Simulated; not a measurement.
# MnGe (P2_13): the volume at zero pressure, part 3 of 4

Aim: the volume at which the pressure of MnGe (P2_13) vanishes.

DFT r²SCAN, scalar-relativistic, plane waves, PAW.

## Step 4: Volume adjusted, run 3

The input, input.yaml:

```yaml
crystal:
  lattice:
    - [4.7849132435, 0.0, 0.0]
    - [0.0, 4.7849132435, 0.0]
    - [0.0, 0.0, 4.7849132435]
  atoms:
    - { symbol: Mn, position: [0.6381436353, 0.1381436353, 0.3618563647], spin: 2.95 }
    - { symbol: Mn, position: [0.1381436353, 0.3618563647, 0.6381436353], spin: 2.95 }
    - { symbol: Mn, position: [0.3618563647, 0.6381436353, 0.1381436353], spin: 2.95 }
    - { symbol: Mn, position: [0.8618563647, 0.8618563647, 0.8618563647], spin: 2.95 }
    - { symbol: Ge, position: [0.3426731167, 0.8426731167, 0.6573268833] }
    - { symbol: Ge, position: [0.8426731167, 0.6573268833, 0.3426731167] }
    - { symbol: Ge, position: [0.6573268833, 0.3426731167, 0.8426731167] }
    - { symbol: Ge, position: [0.1573268833, 0.1573268833, 0.1573268833] }
basis:
  ecutwfc: 500
  ecutrho_ratio: 4
kpoints:
  mp_grid: { grid: [8, 8, 8] }
hamiltonian:
  xc: r2scan
scf:
  occupations: { method: gaussian, width: 0.05 }
output:
  forces: true
  stress: true
  eigenvalues: true
  populations: true
magnetization:
  spin_polarized: true
relax:
  f_tol: 0.01
  max_steps: 40
```

Started as:

```
> dft run input.yaml --threads 4 --pin off --max-ram 10240MiB --backend cpu --events-out ev --progress --plain --runs-dir out
```

Standard output:

```text
Warning: output.stress: scf.convergence.dr2_threshold = 1e-7 eV (the SCF's general default) is looser than the 8e-10 eV advised for a printed stress (1e-10 eV for each atom of the cell: 8). What an SCF threshold leaves in a stress goes as its square root, and in the free energy as the threshold itself, and one threshold admits the most on a small cell: of the crystals measured, under no hybrid functional and no lock of the moments, on runs that ended without the residual-converged pass, on stresses that held no estimate of that error, the worst erred by over 100 MPa in a component at 1e-7 eV an atom and by under 5 at 1e-10. Every solve of this run answers to scf.convergence.dr2_threshold, and the tensor of one is reported: a single SCF on the reported geometry and on this run's grids (its basis.xc_grid and basis.ecutrho_ratio typed), with scf.convergence.dr2_threshold at 8e-10 eV or tighter, prints it and tightens no other solve. Else set scf.convergence.dr2_threshold to 8e-10 eV or tighter. The threshold is an SCF's pass mark: one that does not reach it within its budget of iterations ends unconverged, or closes short of it on a stop that the run arms, and scf.convergence.dr2_threshold's page says what that costs each kind of run
Warning: RAYON_NUM_THREADS=4 ignored (pool sized by the plan → 4); use --threads N
Engine: dft, aarch64-unknown-linux-gnu
Pseudopotentials: kind: paw
Pseudopotential: Mn, paw, valence charge 15, recommended cutoff 500 eV (meta_gga), Mn.paw
Pseudopotential: Ge, paw, valence charge 14, recommended cutoff 500 eV (meta_gga), Ge.paw
Functional definition: r2SCAN
  parameter k0 = 0.174
  parameter k1 = 0.065
  parameter a1 = 4.9479
  exchange = r2scan_x(k0 = k0, k1 = k1, a1 = a1)
  correlation = r2scan_c
Crystal: 8 atoms, lattice volume = 109.552 Å³
Basis set: ecut = 500 eV, 2801 PW (Γ), exchange–correlation on 144×144×144 points (64 copies of the dense FFT grid, shifted against one another)
Bands: 77, of which v1, the nominal top of the filled ones, is band 58 counted from 1 (57 counted from 0)
Symmetry: 12 space group operations
Space group: P213 (ITA 198), of the structure as read, at distance tolerance 4.8e-5 Å
Magnetic group: BNS 198.9 (UNI 1511), of the structure as read, at distance tolerance 4.8e-5 Å
k-points: 45 of 512 (time reversal used)
Non-local potential: Mn, projectors of the file, l = 0: 3, l = 1: 2, l = 2: 3, l = 3: 1
Non-local potential: Ge, projectors of the file, l = 0: 2, l = 1: 2, l = 2: 3, l = 3: 1
PAW form: soft (Blöchl's): semilocal exchange-correlation on the pseudo side does not see the compensation charge
PAW frozen core: Mn, regenerated for the run's functional (the file was generated under x = pbe(κ = 0.804, μ = 0.2195149727645171), c = pbe(β = 0.06672455060314922))
PAW frozen core: Ge, regenerated for the run's functional (the file was generated under x = pbe(κ = 0.804, μ = 0.2195149727645171), c = pbe(β = 0.06672455060314922))
PAW one-centre angular grid: Mn, 590 points (default); XC on 160 Gauss nodes
PAW one-centre angular grid: Ge, 590 points (default); XC on 160 Gauss nodes
Initial density: superposition of atomic densities (chi_scale 0.1, normalization cell)
Starting moments: Σ|m| = 11.8 μB on 4 of 8 sites
Initial wavefunctions: pseudopotential atomic-orbital guess
Functional: x = r2scan, c = r2scan; τ floored in thin density (d = 2e-4 eV/Å³)
iter 1 solved again at ethr=1.92e-3 eV; its pass at ethr=3.10e-3 eV (dr2=2.22e0 eV) is discarded
SCF iter   1: F=—  HF=-32825.472009 eV  |F-HF|=—  |Δ(HF+E_count)|=         —  Δρ=3.38e-2 (↑2.69e-2 ↓3.38e-2)  dr2=2.76e0  dr2_τ=2.14e-2  dr2_m=1.15e-1  M=9.970 μB ∫|m|=11.803 μB  β_m=1.00  ethr=1.92e-3  ⟨swp⟩=2.9  Hψ=32840  notcnv=0  defer=1
Mixer restart at iter 1: flushing history
preconditioner: auto → Kerker (q_TF=auto, 2.754 Å⁻¹)  [metal: Δε(μ)=0.014 eV  Ē_g=18.120 eV  σ=0.050 eV  W_gap=0.15  n_scr=32 (ndim 8)  ℏωp=32.5 eV  f_vac=0.000  D(μ)=4.01/eV (n_scr^D=26)]
spin=Collinear: Kerker preconditioning applied to the charge; magnetization (m = ρ↑ − ρ↓) channel mixes plain (no charge-response kernel on spin).
SCF iter   2: F=—  HF=-32825.024368 eV  |F-HF|=—  |Δ(HF+E_count)|=   4.48e-1  Δρ=1.85e-2 (↑1.85e-2 ↓1.53e-2)  dr2=6.19e-1  dr2_τ=6.06e-3  dr2_m=1.22e-1  M=9.900 μB ∫|m|=12.486 μB  β_m=1.00  ethr=1.92e-3  ⟨swp⟩=3.1  Hψ=11348  notcnv=0  defer=703  κ⁻¹=1.0e0(r=1)
SCF iter   3: F=—  HF=-32826.000878 eV  |F-HF|=—  |Δ(HF+E_count)|=   9.77e-1  Δρ=1.42e-2 (↑1.42e-2 ↓1.12e-2)  dr2=6.97e-1  dr2_τ=1.90e-3  dr2_m=1.19e-2  M=9.903 μB ∫|m|=12.635 μB  β_m=1.00  ethr=5.34e-4  ⟨swp⟩=2.0  Hψ=8933  notcnv=0  defer=765  κ⁻¹=3.4e-2(r=2)
SCF iter   4: F=—  HF=-32826.932505 eV  |F-HF|=—  |Δ(HF+E_count)|=   9.32e-1  Δρ=1.22e-2 (↑1.22e-2 ↓9.24e-3)  dr2=5.97e-1  dr2_τ=9.35e-4  dr2_m=8.37e-3  M=9.916 μB ∫|m|=12.662 μB  β_m=1.00  ethr=5.34e-4  ⟨swp⟩=2.0  Hψ=7897  notcnv=0  defer=765  κ⁻¹=3.6e-3(r=3)
SCF iter   5: F=—  HF=-32828.004754 eV  |F-HF|=—  |Δ(HF+E_count)|=    1.07e0  Δρ=4.95e-3 (↑4.73e-3 ↓4.95e-3)  dr2=1.22e-1  dr2_τ=1.41e-3  dr2_m=1.97e-3  M=9.924 μB ∫|m|=12.699 μB  β_m=1.00  ethr=5.14e-4  ⟨swp⟩=3.0  Hψ=13888  notcnv=0  defer=765  κ⁻¹=2.6e-4(r=4)
SCF iter   6: F=—  HF=-32828.037136 eV  |F-HF|=—  |Δ(HF+E_count)|=         —  Δρ=3.38e-3 (↑3.38e-3 ↓2.18e-3)  dr2=1.93e-2  dr2_τ=2.33e-4  dr2_m=9.12e-4  M=9.863 μB ∫|m|=12.730 μB  β_m=1.00  ethr=1.05e-4  ⟨swp⟩=2.2  Hψ=12309  notcnv=0  defer=780
Mixer restart at iter 6: flushing history
SCF iter   7: F=—  HF=-32828.056409 eV  |F-HF|=—  |Δ(HF+E_count)|=   1.93e-2  Δρ=2.43e-3 (↑2.26e-3 ↓2.43e-3)  dr2=1.55e-2  dr2_τ=2.17e-4  dr2_m=2.54e-5  M=9.886 μB ∫|m|=12.719 μB  β_m=1.00  ethr=1.66e-5  ⟨swp⟩=1.9  Hψ=7721  notcnv=0  defer=780  κ⁻¹=1.0e0(r=1)
[... 6 lines left out ...]
SCF 1 converged in 13 iterations: F = -32828.085400 eV  dr2 = 6.40e-7
relax step   1: F+E_penalty+E_count = -32828.08540049 eV  Δ(F+E_penalty+E_count) = +0.000e0 eV  max|allowed force component| = 9.453e-3 eV/Å  Δτ_max = 0.0000 Å  (13 SCF iters, dr2 threshold 2.50e-6 eV, accepted)
Initial density: handed on by an earlier stage of this run
Starting moments: Σ|m| = 11.8 μB on 4 of 8 sites; this step starts from the density that it was given
Initial wavefunctions: those handed on with the density
[... 2 lines left out ...]
preconditioner: auto → Kerker (q_TF=auto, 2.431 Å⁻¹)  [metal: Δε(μ)=0.010 eV  Ē_g=18.407 eV  σ=0.050 eV  W_gap=0.11  n_scr=26 (ndim 8)  ℏωp=32.5 eV  f_vac=0.000  D(μ)=3.72/eV (n_scr^D=26)]
spin=Collinear: Kerker preconditioning applied to the charge; magnetization (m = ρ↑ − ρ↓) channel mixes plain (no charge-response kernel on spin).
SCF iter   2: F=—  HF=-32828.085401 eV  |F-HF|=—  |Δ(HF+E_count)|=   2.88e-7  Δρ=1.72e-5 (↑1.72e-5 ↓1.56e-5)  dr2=8.98e-7  dr2_τ=3.37e-9  dr2_m=9.43e-9  M=9.957 μB ∫|m|=12.795 μB  β_m=1.00  ethr=9.00e-10  ⟨swp⟩=2.0  Hψ=8923  notcnv=0  κ⁻¹=1.0e0(r=1)
SCF iter   3: F=—  HF=-32828.085401 eV  |F-HF|=—  |Δ(HF+E_count)|=   1.13e-7  Δρ=8.35e-6 (↑7.13e-6 ↓8.35e-6)  dr2=2.38e-7  dr2_τ=2.78e-9  dr2_m=1.93e-9  M=9.957 μB ∫|m|=12.795 μB  β_m=1.00  ethr=7.75e-10  ⟨swp⟩=2.0  Hψ=8639  notcnv=0  κ⁻¹=3.0e-1(r=2)
SCF iter   4: F=—  HF=-32828.085401 eV  |F-HF|=—  |Δ(HF+E_count)|=   1.27e-7  Δρ=4.42e-6 (↑4.27e-6 ↓4.42e-6)  dr2=9.02e-8  dr2_τ=1.69e-10  dr2_m=1.57e-9  M=9.957 μB ∫|m|=12.795 μB  β_m=1.00  ethr=2.05e-10  ⟨swp⟩=2.0  Hψ=8843  notcnv=0  κ⁻¹=2.0e-2(r=3)
SCF iter   5: F=—  HF=-32828.085401 eV  |F-HF|=—  |Δ(HF+E_count)|=   2.56e-7  Δρ=5.07e-6 (↑5.07e-6 ↓4.60e-6)  dr2=1.16e-7  dr2_τ=1.26e-10  dr2_m=7.39e-10  M=9.957 μB ∫|m|=12.795 μB  β_m=1.00  ethr=7.78e-11  ⟨swp⟩=2.1  Hψ=10244  notcnv=0  κ⁻¹=8.7e-3(r=4)
SCF iter   6: F=—  HF=-32828.085401 eV  |F-HF|=—  |Δ(HF+E_count)|=   8.82e-8  Δρ=2.77e-6 (↑2.77e-6 ↓2.45e-6)  dr2=5.28e-8  dr2_τ=1.08e-10  dr2_m=1.49e-10  M=9.956 μB ∫|m|=12.795 μB  β_m=1.00  ethr=7.78e-11  ⟨swp⟩=2.0  Hψ=8921  notcnv=0  κ⁻¹=6.0e-4(r=5)
SCF iter   7: F=—  HF=-32828.085401 eV  |F-HF|=—  |Δ(HF+E_count)|=   3.30e-8  Δρ=7.48e-6 (↑7.48e-6 ↓5.43e-6)  dr2=1.23e-7  dr2_τ=4.28e-10  dr2_m=1.28e-9  M=9.956 μB ∫|m|=12.795 μB  β_m=1.00  ethr=4.55e-11  ⟨swp⟩=2.0  Hψ=12169  notcnv=0  κ⁻¹=1.3e-4(r=6)
SCF iter   8: F=-32828.085401 eV  HF=-32828.085401 eV  |F-HF|=1.32e-8  |Δ(HF+E_count)|=   1.25e-9  Δρ=2.79e-6 (↑2.79e-6 ↓1.84e-6)  dr2=1.91e-8  dr2_τ=7.94e-11  dr2_m=4.13e-10  M=9.956 μB ∫|m|=12.795 μB  ethr=4.55e-11  ⟨swp⟩=3.0  Hψ=22573  notcnv=0
SCF 2 converged in 8 iterations: F = -32828.085401 eV  dr2 = 1.91e-8
relax step   2: F+E_penalty+E_count = -32828.08540112 eV  Δ(F+E_penalty+E_count) = -6.319e-7 eV  max|allowed force component| = 9.532e-3 eV/Å  Δτ_max = 0.0000 Å  (8 SCF iters, accepted)
iter 1 solved again at ethr=1.71e-12 eV; its pass at ethr=3.10e-3 eV (dr2=1.98e-9 eV) is discarded
SCF iter   1: F=—  HF=-32828.085401 eV  |F-HF|=—  |Δ(HF+E_count)|=         —  Δρ=1.84e-6 (↑1.84e-6 ↓9.72e-7)  dr2=4.43e-9  dr2_τ=2.12e-11  dr2_m=4.73e-10  M=9.956 μB ∫|m|=12.795 μB  β_m=1.00  ethr=1.71e-12  ⟨swp⟩=2.0  Hψ=24672  notcnv=0
spin=Collinear: Kerker preconditioning applied to the charge; magnetization (m = ρ↑ − ρ↓) channel mixes plain (no charge-response kernel on spin).
SCF iter   2: F=-32828.085401 eV  HF=-32828.085401 eV  |F-HF|=6.49e-9  |Δ(HF+E_count)|=   3.26e-9  Δρ=1.60e-6 (↑1.43e-6 ↓1.60e-6)  dr2=9.06e-9  dr2_τ=9.98e-11  dr2_m=4.87e-11  M=9.956 μB ∫|m|=12.795 μB  ethr=1.71e-12  ⟨swp⟩=1.0  Hψ=16225  notcnv=0
SCF 3 converged in 2 iterations: F = -32828.085401 eV  dr2 = 9.06e-9
an SCF from ferrimagnetic starting moments (-2.95, 2.95, 2.95, 2.95, 0.00, 0.00, 0.00, 0.00 Bohr magnetons, atom by atom) was not made, so that it is not known whether that order lies lower: the deck asks for what bars it, or types moments that do (magnetization.spin_polarized, in the input reference, names some of the keys), or the run goes by scf.lower_state_search: light, the default, which as a rule tries one only behind a close that has lost an order of both signs, or on which an open d or half-filled 4f shell of a PAW file has lost a moment that was set nearer to Hund's than to what is left; or, under a Hubbard U, one that names an f shell that the input leaves bare beside given moments, or a larger moment for a shell of low spin that is given one. standard, with a start from the atoms, tries one behind each close (in a relaxation, ahead of its steps or at their end). To set out from that order, type those moments (crystal.atoms[].spin; where shells were raised to Hund's moment, beside crystal.symmetry.detect: false) under scf.lower_state_search: light. The bands of the close that named these starting moments, or of the one ahead of a search that led to it (under cold or Methfessel-Paxton smearing those of the Gaussian ahead of it) read a cost of +308.99 meV for the turn to them, carried on from a small turn (+308.99 by the pairs of d shells alone)
SCF converged after 2 iterations
Stability not checked: this state was not tested for a lower state beside it, because the mixer in use, unlike msr1, does not test its closes by its own steps (another_mixer; see scf.mixing.algorithm and scf.lower_state_search)
Magnetization: 9.9563 μB (62.9782 up, 53.0218 down)
Absolute magnetization: 12.7966 μB (∫|ρ↑−ρ↓|, with the PAW one-centre terms)
Spin contamination: 0.7737 ħ² per cell (⟨S²⟩ above its minimum at these occupations)
Per-site moments (μB) at R_I (Å): [(2.7619110450377757, 1.0101196103929562), (2.7619110450377766, 1.0101196103929562), (2.7619110450377757, 1.0101196103929562), (2.7619110450377766, 1.010119610392956), (-0.16866781468317396, 1.0101196103929562), (-0.16866781468317443, 1.0101196103929562), (-0.16866781468317504, 1.0101196103929562), (-0.16866781468317368, 1.010119610392956)]
Free energy (F): -32828.085401 eV
Harris-Foulkes:  -32828.085401 eV  (|F-HF|=6.49e-9)
Internal energy: -32828.080745 eV  (E = F + TS)
E sigma→0 (E₀):  -32828.083073 eV
Entropy (-TS):   -0.004656 eV (-0.582 meV/atom)
Fermi energy:    15.947395 eV
--- Per-component energies (eV) ---
  E_band       = -1185.403946
  E_kinetic    = 1677.952760
  E_local      = -14933.145350  (includes V_loc(G=0)·N_el)
  E_nonlocal   = 2664.114667
  E_hartree    = 6424.758791
  E_xc         = -720.367692
  E_vxc        = -925.701446  (∫ρ·V_xc dr)
  E_paw        = -13388.097310  (= ΣΔE_a)
  E_vpaw       = -2578.142533  (= ΣTr[D̂ρ^β])
  E_aug_tail   = 0.000043  (compensation charges beyond the density's cutoff)
  E_vtau       = 59.990806  (kinetic-family band-sum trace: ∫τ·v_τ [+ j·A + Jᵃ·Aᵃ] dr)
  E_ewald      = -14547.821419
  E_core_change = -5.475236  (= ΣΔE_core)
  E_smearing   = -0.004656  (= −TS)
  E_closure    = 0.000000  (closes the sum)
  Σ components = -32828.085401   (vs F -32828.085401, Δ=0.00e0)
--- Forces (eV/Å), atoms counted from 1 ---
  atom   1  Mn    -0.00382294    -0.00382294     0.00382294
  atom   2  Mn    -0.00382294     0.00382294    -0.00382294
  atom   3  Mn     0.00382294    -0.00382294    -0.00382294
  atom   4  Mn     0.00382294     0.00382294     0.00382294
  atom   5  Ge    -0.00952985    -0.00952985     0.00952985
  atom   6  Ge    -0.00952985     0.00952985    -0.00952985
  atom   7  Ge     0.00952985    -0.00952985    -0.00952985
  atom   8  Ge     0.00952985     0.00952985     0.00952985
  max |Σ_I F_I| component: 1.01e-16 eV/Å
--- Stress (GPa, compression-positive) ---
        0.964095      -0.000000       0.000000
       -0.000000       0.964095       0.000000
        0.000000       0.000000       0.964095
  P = ⅓ Tr σ = 0.9641 GPa (9.641 kbar)
--- Band table (eV; the first three rows and the last of 90) ---
  k-point 0 ↑: bands = ["-68.0675", "-68.0558", "-68.0558", "-68.0558", "-35.6268", "-35.6268", "-35.6268", "-35.5840", "-35.5555", "-35.5555", "-35.5555", "-35.5177", "-35.5177", "-35.5022", "-35.5022", "-35.5022", "-9.3277", "-9.3277", "-9.3277", "-9.3011", "-9.3011", "-9.3011", "-9.2831", "-9.2831", "-9.2831", "-9.2661", "-9.2661", "-9.2634", "-9.2429", "-9.2429", "-9.2429", "-9.2276", "-9.2276", "-9.2189", "-9.2189", "-9.2189", "2.5499", "7.2521", "7.2521", "7.2521", "10.7962", "10.7962", "10.7962", "11.9187", "11.9187", "11.9187", "12.1982", "12.5594", "12.5594", "12.6857", "12.6857", "12.6857", "13.3726", "13.3726", "13.3726", "14.3025", "14.3025", "14.4065", "14.4065", "14.4065", "14.9981", "14.9981", "14.9981", "17.2507", "17.2507", "17.2507", "18.4227", "18.4227", "19.1109", "19.1109", "19.1109", "20.6133", "22.1991", "22.1991", "22.1991", "23.8904", "24.6206"]
[... 3 lines left out ...]
--- Relaxed structure (2 steps of the walk, 2 accepted, 0 SCFs on fresh bases) ---
  F+E_penalty+E_count = -32828.08540112 eV   max|allowed force component| = 9.532e-3 eV/Å
  atoms:
    - { symbol: Mn, position: [0.6381436353, 0.1381436353, 0.3618563647] }
    - { symbol: Mn, position: [0.1381436353, 0.3618563647, 0.6381436353] }
    - { symbol: Mn, position: [0.3618563647, 0.6381436353, 0.1381436353] }
    - { symbol: Mn, position: [0.8618563647, 0.8618563647, 0.8618563647] }
    - { symbol: Ge, position: [0.3426731167, 0.8426731167, 0.6573268833] }
    - { symbol: Ge, position: [0.8426731167, 0.6573268833, 0.3426731167] }
    - { symbol: Ge, position: [0.6573268833, 0.3426731167, 0.8426731167] }
    - { symbol: Ge, position: [0.1573268833, 0.1573268833, 0.1573268833] }
--- Löwdin populations: 8 sites ---
  site symbol       q [e]    m [muB]
     0     Mn     14.4176     2.9263
     1     Mn     14.4176     2.9263
     2     Mn     14.4176     2.9263
     3     Mn     14.4176     2.9263
     4     Ge     14.4040    -0.3919
     5     Ge     14.4040    -0.3919
     6     Ge     14.4040    -0.3919
     7     Ge     14.4040    -0.3919
  spilling = 0.006151 (of n_electrons = 116.000000)
```

Run time: 2.7 min. Hardware: 4 threads of Arm Neoverse V1, shared host; peak memory 1.4 GiB.

Step by step:

| step | energy from step 1 (meV/atom) | largest force component (eV/Å) |
| --- | --- | --- |
| 1 | 0.0 | 0.009 |
| 2 | 0.0 | 0.010 |

Step 1 is the start.

This gives: volume 13.694 Å³/atom, pressure 0.96 GPa, metallic, moments in the atoms' spheres Mn 2.76; Ge -0.17 μB.

(Continued in part 4 of 4.)
